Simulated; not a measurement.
# CH₄BFOS: one molecule under many settings

How do the results and run time of CH₄BFOS respond when the settings are drawn wide?

Computed with an electronic-structure code, Gaussian basis. Level: the settings change from run to run.

## (1) The molecule

An earlier PBE0-D4 in a triple-zeta def2 set relaxation fixed the geometry.

9 atoms, charge 0, spin multiplicity 1.

Atoms are counted from 1 here; the program's logs count them from 0.

Bond lengths: C1–S2 1.810 Å, C1–H6 1.089 Å, C1–H7 1.088 Å, C1–H8 1.088 Å, S2–B3 1.799 Å, B3–O4 1.354 Å, B3–F5 1.336 Å, O4–H9 0.962 Å. Angles: S2–C1–H6 106.7°, S2–C1–H7 110.7°, S2–C1–H8 110.7°, H6–C1–H7 109.4°, H6–C1–H8 109.5°, H7–C1–H8 109.7°, C1–S2–B3 101.1°, S2–B3–O4 122.0°, S2–B3–F5 117.9°, O4–B3–F5 120.1°, B3–O4–H9 112.6°.

As a file:

```mol
CH4BFOS
  3D, bonds by distance, orders not assigned

  9  8  0  0  0  0  0  0  0  0999 V2000
    1.1603   -0.2441    0.9397 C   0  0
    1.0237    0.7643   -0.5572 S   0  0
   -0.6866    0.4597   -1.0242 B   0  0
   -1.4944   -0.3519   -0.3015 O   0  0
   -1.1513    1.0636   -2.1218 F   0  0
    2.1812   -0.1297    1.3017 H   0  0
    0.4648    0.1016    1.7018 H   0  0
    0.9702   -1.2921    0.7169 H   0  0
   -2.3794   -0.4178   -0.6726 H   0  0
  1  2  8  0
  2  3  8  0
  3  4  8  0
  3  5  8  0
  1  6  8  0
  1  7  8  0
  1  8  8  0
  4  9  8  0
M  END
```

## (2) CAM-B3LYP/cc-pVTZ

Options: atoms shaken by 0.15 Å, D4 dispersion, relativity set to scalar.

Contents of in.yaml:

```yaml
crystal:
  periodic: [false, false, false]
  atoms:
    - {symbol: C, position_ang: [1.095712, -0.011071, 1.040383]}
    - {symbol: S, position_ang: [0.837695, 0.650328, -0.442098]}
    - {symbol: B, position_ang: [-0.755544, 0.398216, -1.111102]}
    - {symbol: O, position_ang: [-1.662713, 0.111374, -0.258877]}
    - {symbol: F, position_ang: [-0.951612, 0.938258, -2.059928]}
    - {symbol: H, position_ang: [2.306238, -0.217223, 1.543835]}
    - {symbol: H, position_ang: [0.561970, 0.022600, 1.854649]}
    - {symbol: H, position_ang: [1.180786, -1.191318, 0.683595]}
    - {symbol: H, position_ang: [-2.555030, -0.344457, -0.836437]}
basis:
  gaussian: {orbitals: cc-pVTZ}
hamiltonian: {xc: {name: CAM-B3LYP}, dispersion: d4, pseudopotentials: {relativity: scalar}}
output: {forces: true}
```

The run is started by

```bash
$ dft run in.yaml --threads 2 --pin off --events-out ev --progress --plain --max-ram 4352MiB
```

Standard output, shortened:

```text
Functional definition: CAM-B3LYP
  name "CAM-B3LYP"
  cite "Yanai, Tew & Handy, Chem. Phys. Lett. 393, 51 (2004) doi:10.1016/j.cplett.2004.06.011"
  cite "Iikura, Tsuneda, Yanai & Hirao, J. Chem. Phys. 115, 3540 (2001) doi:10.1063/1.1383587"
  cite "Becke, Phys. Rev. A 38, 3098 (1988) doi:10.1103/PhysRevA.38.3098"
  cite "Lee, Yang & Parr, Phys. Rev. B 37, 785 (1988) doi:10.1103/PhysRevB.37.785"
  cite "Vosko, Wilk & Nusair, Can. J. Phys. 58, 1200 (1980) doi:10.1139/p80-159"
[...]
  # Exact exchange under (alpha + beta erf(omega r))/r, Becke's under what is left of 1/r.
[...]
1213 factors; their error is unknown
273 factors; integrals over basis functions are off by at most 1.3e-5 eV
[...]
mean field -17407.50235615 eV, -639.7139123596 hartree, gradient 2.9e-5 eV, S^2 0.000000; 0 other end points of the search recorded, 0 dependent functions left out
[...]
reference -17407.50247848 eV, -639.7139168553 hartree; 24, 24 occupied and 186, 186 virtual orbitals, 1213 factors
Total energy: -17407.65225073 eV, -639.7194208837 hartree
Relativity: scalar
Atom 0 at     1.095712    -0.011071     1.040383 Å, force     7.334299    -8.174419    -0.274477 eV/Å
Atom 1 at     0.837695     0.650328    -0.442098 Å, force     3.015512     3.488243    -3.112206 eV/Å
Atom 2 at    -0.755544     0.398216    -1.111102 Å, force     4.927292    -5.823917    14.246736 eV/Å
Atom 3 at    -1.662713     0.111374    -0.258877 Å, force    -8.111558    -4.937773     0.509931 eV/Å
Atom 4 at    -0.951612     0.938258    -2.059928 Å, force    -3.304357     8.311926   -17.760708 eV/Å
Atom 5 at     2.306238    -0.217223     1.543835 Å, force    -3.134766     1.876580    -1.962186 eV/Å
Atom 6 at     0.561970     0.022600     1.854649 Å, force    -3.459213     0.794513     3.838134 eV/Å
Atom 7 at     1.180786    -1.191318     0.683595 Å, force    -0.899207     2.202677     1.698045 eV/Å
Atom 8 at    -2.555030    -0.344457    -0.836437 Å, force     3.631997     2.262169     2.816730 eV/Å
Dipole moment:    -0.373257    -0.402378    -0.043235 e Å
```

It took 6.5 s on 2 threads of Arm Neoverse V1, shared host; peak memory 0.56 GiB.

Largest force 19.886 eV/Å, dipole 2.64 D.

## (3) PBE/cc-pVTZ-DK

Set apart from the defaults: charge +1, multiplicity 2, coordinates scaled by 0.92, density fitting with def2-universal-jkfit, D4 dispersion, high accuracy, the search for lower states set to full.

Contents of in.yaml:

```yaml
crystal:
  periodic: [false, false, false]
  atoms:
    - {symbol: C, position_ang: [1.067493, -0.224591, 0.864558]}
    - {symbol: S, position_ang: [0.941814, 0.703116, -0.512617]}
    - {symbol: B, position_ang: [-0.631649, 0.422911, -0.942293]}
    - {symbol: O, position_ang: [-1.374823, -0.323769, -0.277366]}
    - {symbol: F, position_ang: [-1.059200, 0.978546, -1.952100]}
    - {symbol: H, position_ang: [2.006673, -0.119337, 1.197595]}
    - {symbol: H, position_ang: [0.427614, 0.093482, 1.565701]}
    - {symbol: H, position_ang: [0.892594, -1.188715, 0.659514]}
    - {symbol: H, position_ang: [-2.189005, -0.384331, -0.618814]}
basis:
  gaussian: {orbitals: cc-pVTZ-DK, fitting: {mean_field: def2-universal-jkfit}}
total_charge: 1
magnetization: {spin_polarized: true, initial_magnetization: 1}
hamiltonian: {xc: {name: PBE}, dispersion: d4}
accuracy: high
scf: {lower_state_search: full}
output: {forces: true}
```

The command is unchanged.

Standard output, shortened:

```text
Functional definition: PBE
  name "PBE"
  cite "Perdew, Burke & Ernzerhof, Phys. Rev. Lett. 77, 3865 (1996) doi:10.1103/PhysRevLett.77.3865"
  parent pbe
[...]
504 factors; integrals over basis functions are off by at most 8.8e-1 eV
[...]
mean field -17395.24643965 eV, -639.2635157356 hartree, gradient 3.7e-8 eV, S^2 0.753130; 5 other end points of the search recorded, 0 dependent functions left out
[...]
reference -17395.24644328 eV, -639.2635158689 hartree; 24, 23 occupied and 186, 187 virtual orbitals, 504 factors
Total energy: -17395.40804994 eV, -639.2694548041 hartree
Relativity: scalar
Atom 0 at     1.067493    -0.224591     0.864558 Å, force     1.137234     0.924536    -0.742904 eV/Å
Atom 1 at     0.941814     0.703116    -0.512617 Å, force     5.954883     2.732426    -0.732126 eV/Å
Atom 2 at    -0.631649     0.422911    -0.942293 Å, force    -1.317317    -0.007071    -0.680080 eV/Å
Atom 3 at    -1.374823    -0.323769    -0.277366 Å, force     1.806565    -3.524880     5.927289 eV/Å
Atom 4 at    -1.059200     0.978546    -1.952100 Å, force    -1.632835     3.348878    -5.589367 eV/Å
Atom 5 at     2.006673    -0.119337     1.197595 Å, force     3.755493     0.284821     1.534151 eV/Å
Atom 6 at     0.427614     0.093482     1.565701 Å, force    -2.956761     1.170322     2.990818 eV/Å
Atom 7 at     0.892594    -1.188715     0.659514 Å, force    -1.023375    -4.167293    -0.781910 eV/Å
Atom 8 at    -2.189005    -0.384331    -0.618814 Å, force    -5.723888    -0.761740    -1.925872 eV/Å
Dipole moment:     0.239968    -0.227825     0.448650 e Å
```

Run time: 34 s. Hardware: 2 threads of Arm Neoverse V1, shared host; peak memory 0.47 GiB.

Largest force 7.129 eV/Å, ⟨S²⟩ 0.753.

## (4) wB97X-V/6-31G*

Contents of in.yaml:

```yaml
crystal:
  periodic: [false, false, false]
  atoms:
    - {symbol: C, position_ang: [1.160319, -0.244121, 0.939736]}
    - {symbol: S, position_ang: [1.023711, 0.764256, -0.557192]}
    - {symbol: B, position_ang: [-0.686575, 0.459686, -1.024231]}
    - {symbol: O, position_ang: [-1.494372, -0.351923, -0.301485]}
    - {symbol: F, position_ang: [-1.151304, 1.063637, -2.121848]}
    - {symbol: H, position_ang: [2.181166, -0.129715, 1.301733]}
    - {symbol: H, position_ang: [0.464798, 0.101611, 1.701849]}
    - {symbol: H, position_ang: [0.970211, -1.292081, 0.716863]}
    - {symbol: H, position_ang: [-2.379353, -0.417751, -0.672624]}
basis:
  gaussian: {orbitals: "6-31G*"}
hamiltonian: {xc: {name: wB97X-V}}
output: {forces: true}
```

The command is unchanged.

Standard output, shortened:

```text
Functional definition: wB97X-V
  name "wB97X-V"
  cite "Mardirossian & Head-Gordon, Phys. Chem. Chem. Phys. 16, 9904 (2014) doi:10.1039/C3CP54374A"
  cite "Becke, J. Chem. Phys. 107, 8554 (1997) doi:10.1063/1.475007"
  cite "Vydrov & Van Voorhis, J. Chem. Phys. 133, 244103 (2010) doi:10.1063/1.3521275"
[...]
      + integral(e_c_pw_opposite_spin*poly(b97_u_opposite, cos0, cos1)) + vv10(b, c)
830 factors; integrals over basis functions are off by at most 7.6e-4 eV
216 factors; integrals over basis functions are off by at most 3.8e-6 eV
[...]
mean field -17377.18847825 eV, -638.5998978942 hartree, gradient 2.7e-5 eV, S^2 0.000000; 0 other end points of the search recorded, 0 dependent functions left out
[...]
reference -17377.18847701 eV, -638.5998978488 hartree; 24, 24 occupied and 63, 63 virtual orbitals, 830 factors
Total energy: -17377.18847701 eV, -638.5998978488 hartree
Atom 0 at     1.160319    -0.244121     0.939736 Å, force     0.027342     0.004419     0.008698 eV/Å
Atom 1 at     1.023711     0.764256    -0.557192 Å, force     0.182093     0.173711    -0.150877 eV/Å
Atom 2 at    -0.686575     0.459686    -1.024231 Å, force    -0.032684     0.066228    -0.111498 eV/Å
Atom 3 at    -1.494372    -0.351923    -0.301485 Å, force     0.185408    -0.217600     0.405940 eV/Å
Atom 4 at    -1.151304     1.063637    -2.121848 Å, force    -0.089950     0.119034    -0.214520 eV/Å
Atom 5 at     2.181166    -0.129715     1.301733 Å, force     0.127411    -0.016272     0.088741 eV/Å
Atom 6 at     0.464798     0.101611     1.701849 Å, force    -0.100792     0.013467     0.133935 eV/Å
Atom 7 at     0.970211    -1.292081     0.716863 Å, force    -0.036058    -0.164338     0.008313 eV/Å
Atom 8 at    -2.379353    -0.417751    -0.672624 Å, force    -0.262771     0.021353    -0.168732 eV/Å
Dipole moment:    -0.324641    -0.279516     0.224815 e Å
```

Wall time 7.5 s (2 threads of Arm Neoverse V1, shared host).

Largest force 0.497 eV/Å, dipole 2.32 D.

## (5) BLYP/cc-pVTZ-DK

Options: finite nuclei.

in.yaml, as its differences from that of step 4:

```diff
@@ -13,4 +13,4 @@
 basis:
-  gaussian: {orbitals: "6-31G*"}
-hamiltonian: {xc: {name: wB97X-V}}
+  gaussian: {orbitals: cc-pVTZ-DK, nuclear_model: gaussian}
+hamiltonian: {xc: {name: BLYP}}
 output: {forces: true}
```

The command is unchanged.

Standard output, shortened:

```text
Functional definition: BLYP
  name "BLYP"
  cite "Becke, Phys. Rev. A 38, 3098 (1988) doi:10.1103/PhysRevA.38.3098"
  cite "Lee, Yang & Parr, Phys. Rev. B 37, 785 (1988) doi:10.1103/PhysRevB.37.785"
[...]
1201 factors; their error is unknown
[...]
mean field -17417.38164861 eV, -640.0769696612 hartree, gradient 4.6e-5 eV, S^2 0.000000; 0 other end points of the search recorded, 0 dependent functions left out
[...]
reference -17417.38197220 eV, -640.0769815527 hartree; 24, 24 occupied and 186, 186 virtual orbitals, 1201 factors
Total energy: -17417.38197220 eV, -640.0769815527 hartree
Relativity: scalar
Atom 0 at     1.160319    -0.244121     0.939736 Å, force     0.111434    -0.310129     0.496449 eV/Å
Atom 1 at     1.023711     0.764256    -0.557192 Å, force     0.385104     0.496071    -0.499828 eV/Å
Atom 2 at    -0.686575     0.459686    -1.024231 Å, force     0.185449     0.029631     0.054998 eV/Å
Atom 3 at    -1.494372    -0.351923    -0.301485 Å, force     0.042522    -0.394988     0.581481 eV/Å
Atom 4 at    -1.151304     1.063637    -2.121848 Å, force    -0.248820     0.374201    -0.658757 eV/Å
Atom 5 at     2.181166    -0.129715     1.301733 Å, force     0.126731    -0.006414     0.074689 eV/Å
Atom 6 at     0.464798     0.101611     1.701849 Å, force    -0.075512     0.017689     0.125416 eV/Å
Atom 7 at     0.970211    -1.292081     0.716863 Å, force    -0.015620    -0.146047     0.009599 eV/Å
Atom 8 at    -2.379353    -0.417751    -0.672624 Å, force    -0.511290    -0.060013    -0.184046 eV/Å
Dipole moment:    -0.214049    -0.253217     0.245653 e Å
```

Run time: 3.6 s. Hardware: 2 threads of Arm Neoverse V1, shared host.

Largest force 0.803 eV/Å, dipole 1.98 D.

[end of part 1 of 2]
